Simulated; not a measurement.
# F₂H₆O₈Si₂Ti: a spread of methods and bases, part 2 of 2

Gaussian basis; the settings change from run to run. Earlier steps stand in the parts before.

### Step 9. PBE0/def2-mTZVP

Options: the search for lower states set to off.

in.yaml reads:

```yaml
crystal:
  periodic: [false, false, false]
  atoms:
    - {symbol: O, position_ang: [0.016347, 1.079277, -3.037180]}
    - {symbol: Si, position_ang: [-0.799330, 1.056978, -1.628611]}
    - {symbol: O, position_ang: [-1.030896, -0.509668, -1.237517]}
    - {symbol: O, position_ang: [-2.240522, 1.800727, -1.672366]}
    - {symbol: O, position_ang: [0.055708, 1.838113, -0.473733]}
    - {symbol: Ti, position_ang: [0.936728, 1.751823, 1.069768]}
    - {symbol: F, position_ang: [0.180993, 2.792085, 2.265562]}
    - {symbol: F, position_ang: [2.605554, 2.241604, 0.818820]}
    - {symbol: O, position_ang: [0.860835, 0.059954, 1.599975]}
    - {symbol: Si, position_ang: [0.480121, -1.516976, 1.403940]}
    - {symbol: O, position_ang: [1.159391, -2.455980, 2.537305]}
    - {symbol: O, position_ang: [-1.128869, -1.723364, 1.453805]}
    - {symbol: O, position_ang: [1.124889, -1.921564, -0.053928]}
    - {symbol: H, position_ang: [0.415017, 1.905518, -3.313586]}
    - {symbol: H, position_ang: [-0.251784, -1.084645, -1.260530]}
    - {symbol: H, position_ang: [-2.886752, 1.482823, -2.304112]}
    - {symbol: H, position_ang: [0.644415, -2.652188, 3.321088]}
    - {symbol: H, position_ang: [-1.607214, -1.321340, 0.718796]}
    - {symbol: H, position_ang: [1.423467, -2.827675, -0.151096]}
basis:
  gaussian: {orbitals: def2-mTZVP}
hamiltonian: {xc: {name: PBE0}}
scf: {lower_state_search: off}
output: {forces: true}
```

On the command line:

```console
> dft run in.yaml --threads 11 --pin off --events-out ev --progress --plain --max-ram 174080MiB --backend cuda --devices 0, --max-vram 75GiB
```

Log, shortened:

```text
Functional definition: PBE0
  name "PBE0"
  cite "Adamo & Barone, J. Chem. Phys. 110, 6158 (1999) doi:10.1063/1.478522"
  cite "Perdew, Burke & Ernzerhof, Phys. Rev. Lett. 77, 3865 (1996) doi:10.1103/PhysRevLett.77.3865"
  parent pbe
[...]
2631 factors; their error is unknown
[...]
mean field -60771.13628983 eV, -2233.2980664956 hartree, gradient 3.1e-6 eV, S^2 0.000000; 0 other end points of the search recorded, 0 dependent functions left out
[...]
reference -60771.13633398 eV, -2233.2980681179 hartree; 69, 69 occupied and 256, 256 virtual orbitals, 2631 factors
Total energy: -60771.13633398 eV, -2233.2980681179 hartree
Atom 0 at     0.016347     1.079277    -3.037180 Å, force     0.082900    -0.155882    -0.228282 eV/Å
Atom 1 at    -0.799330     1.056978    -1.628611 Å, force     0.043993     0.024794     0.019079 eV/Å
[...]
Atom 11 at    -1.128869    -1.723364     1.453805 Å, force    -0.233454    -0.111905     0.138504 eV/Å
Atom 12 at     1.124889    -1.921564    -0.053928 Å, force     0.091586     0.091066    -0.233480 eV/Å
Atom 13 at     0.415017     1.905518    -3.313586 Å, force     0.075223     0.151479    -0.051577 eV/Å
Atom 14 at    -0.251784    -1.084645    -1.260530 Å, force     0.102327    -0.081019    -0.036206 eV/Å
Atom 15 at    -2.886752     1.482823    -2.304112 Å, force    -0.116235    -0.051111    -0.121953 eV/Å
Atom 16 at     0.644415    -2.652188     3.321088 Å, force    -0.095383    -0.052442     0.139035 eV/Å
Atom 17 at    -1.607214    -1.321340     0.718796 Å, force    -0.069980     0.055744    -0.113853 eV/Å
Atom 18 at     1.423467    -2.827675    -0.151096 Å, force     0.042422    -0.168247    -0.021623 eV/Å
Dipole moment:    -0.172191    -0.472638    -0.422693 e Å
Checks for a lower state left out: stability, starts, cluster_reference, orbital_swaps, neighbouring_geometries, increment
```

Wall time 2.4 s (1 × H100 with 11 threads of AMD EPYC 7R13, shared host).

Largest force 0.294 eV/Å, dipole 3.16 D.

### Step 10. LC-wPBE/cc-pVTZ

Set apart from the defaults: atoms shaken by 0.15 Å, finite nuclei.

in.yaml reads:

```yaml
crystal:
  periodic: [false, false, false]
  atoms:
    - {symbol: O, position_ang: [0.306605, 0.826928, -2.916623]}
    - {symbol: Si, position_ang: [-0.784299, 1.052190, -1.710785]}
    - {symbol: O, position_ang: [-1.170568, -0.571919, -1.241593]}
    - {symbol: O, position_ang: [-2.479317, 1.748916, -1.544617]}
    - {symbol: O, position_ang: [0.064885, 1.809371, -0.283522]}
    - {symbol: Ti, position_ang: [0.777167, 1.779996, 1.021490]}
    - {symbol: F, position_ang: [0.342311, 2.765111, 2.383636]}
    - {symbol: F, position_ang: [2.730342, 2.535042, 0.737244]}
    - {symbol: O, position_ang: [0.924147, 0.188016, 1.608830]}
    - {symbol: Si, position_ang: [0.534569, -1.687689, 1.568427]}
    - {symbol: O, position_ang: [0.865531, -2.126957, 2.622864]}
    - {symbol: O, position_ang: [-1.383414, -1.844014, 1.463205]}
    - {symbol: O, position_ang: [1.190794, -1.753912, 0.325471]}
    - {symbol: H, position_ang: [0.525738, 1.879555, -3.377806]}
    - {symbol: H, position_ang: [-0.519530, -1.042681, -1.130771]}
    - {symbol: H, position_ang: [-2.932849, 1.513373, -1.993417]}
    - {symbol: H, position_ang: [0.951463, -2.937353, 3.499287]}
    - {symbol: H, position_ang: [-1.746993, -1.155342, 0.663431]}
    - {symbol: H, position_ang: [1.501425, -2.824094, -0.147205]}
basis:
  gaussian: {orbitals: cc-pVTZ, nuclear_model: gaussian}
hamiltonian: {xc: {name: LC-wPBE}}
output: {forces: true}
```

The command is unchanged.

Log, shortened:

```text
Functional definition: LC-wPBE
  name "LC-wPBE"
  cite "Vydrov & Scuseria, J. Chem. Phys. 125, 234109 (2006) doi:10.1063/1.2409292"
  cite "Heyd & Scuseria, J. Chem. Phys. 120, 7274 (2004) doi:10.1063/1.1668634"
  cite "Ernzerhof & Perdew, J. Chem. Phys. 109, 3313 (1998) doi:10.1063/1.476928"
  cite "Perdew, Burke & Ernzerhof, Phys. Rev. Lett. 77, 3865 (1996) doi:10.1103/PhysRevLett.77.3865"
  parent pbe
[...]
3045 factors; their error is unknown
859 factors; integrals over basis functions are off by at most 3.0e-5 eV
[...]
mean field -60760.85981961 eV, -2232.9204131807 hartree, gradient 4.6e-5 eV, S^2 0.000000; 0 other end points of the search recorded, 0 dependent functions left out
[...]
reference -60760.85981963 eV, -2232.9204131812 hartree; 69, 69 occupied and 451, 451 virtual orbitals, 3045 factors
Total energy: -60760.85981963 eV, -2232.9204131812 hartree
[...]
Atom 9 at     0.534569    -1.687689     1.568427 Å, force   -24.951448    25.770770   -34.613572 eV/Å
Atom 10 at     0.865531    -2.126957     2.622864 Å, force    15.421593   -25.981458    52.222156 eV/Å
Atom 11 at    -1.383414    -1.844014     1.463205 Å, force     2.563576     3.173312    -3.319752 eV/Å
Atom 12 at     1.190794    -1.753912     0.325471 Å, force     8.336948    -7.905237   -15.794416 eV/Å
Atom 13 at     0.525738     1.879555    -3.377806 Å, force    -0.693437    -5.034667     2.025082 eV/Å
Atom 14 at    -0.519530    -1.042681    -1.130771 Å, force    10.957349    -8.151901     1.812886 eV/Å
Atom 15 at    -2.932849     1.513373    -1.993417 Å, force   -29.204264   -15.125593   -28.762910 eV/Å
Atom 16 at     0.951463    -2.937353     3.499287 Å, force    -0.383322     4.856703    -4.606167 eV/Å
Atom 17 at    -1.746993    -1.155342     0.663431 Å, force     1.740956    -3.109105     3.425833 eV/Å
Atom 18 at     1.501425    -2.824094    -0.147205 Å, force    -1.595264     5.472662     2.279085 eV/Å
Dipole moment:    -0.241874    -1.803022    -1.026711 e Å
```

It took 4.2 s on 1 × H100 with 11 threads of AMD EPYC 7R13, shared host.

Largest force 60.333 eV/Å, dipole 10.03 D.

### Step 11. All runs side by side

```
             level  charge  multiplicity               geometry  functions  energy (eV)   time
   PBE/aug-pcseg-2       0             1                relaxed        779   -60773.995   18 s
 B3LYP/def2-mTZVPP       0             1  relaxed, point charge        357   -60809.193  2.9 s
r2SCAN0/cc-pVTZ-DK       1             2                relaxed        520   -60947.911   13 s
      wPBEh/STO-3G      -1             2   shaken, point charge         92   -60031.134    6 s
  wPBEh/def2-mTZVP       1             2                 shaken        325   -60744.513   11 s
   PBE0/def2-TZVPD       0             3                 shaken        588   -60761.362   36 s
    B97/def2-mTZVP       0             1                 shaken        325   -60777.214    3 s
   PBE0/def2-mTZVP       0             1                relaxed        325   -60771.136  2.4 s
   LC-wPBE/cc-pVTZ       0             1                 shaken        520   -60760.860  4.2 s
```

### Step 12. Results

The summary covers parts 1 to 2.

| quantity | value |
| --- | --- |
| runs | 9 |
| quickest | PBE0/def2-mTZVP, 2.4 s |
| slowest | PBE0/def2-TZVPD, 36 s |
| spread of total energies, same state and geometry | 2.9 eV |
| dipole, same state and geometry | 3.01 to 3.16 D |

Run time spans a factor of 15, from PBE0/def2-mTZVP to PBE0/def2-TZVPD. The jobs differ in tasks and options as well as level. The totals spread over 3 eV; they can't be compared across methods or bases. At the PBE0-D4/def2-TZVP geometry and in the same state, runs without warnings or point charges leave forces up to 0.72 eV/Å (PBE/aug-pcseg-2), against 72.1 eV/Å where the atoms were moved.
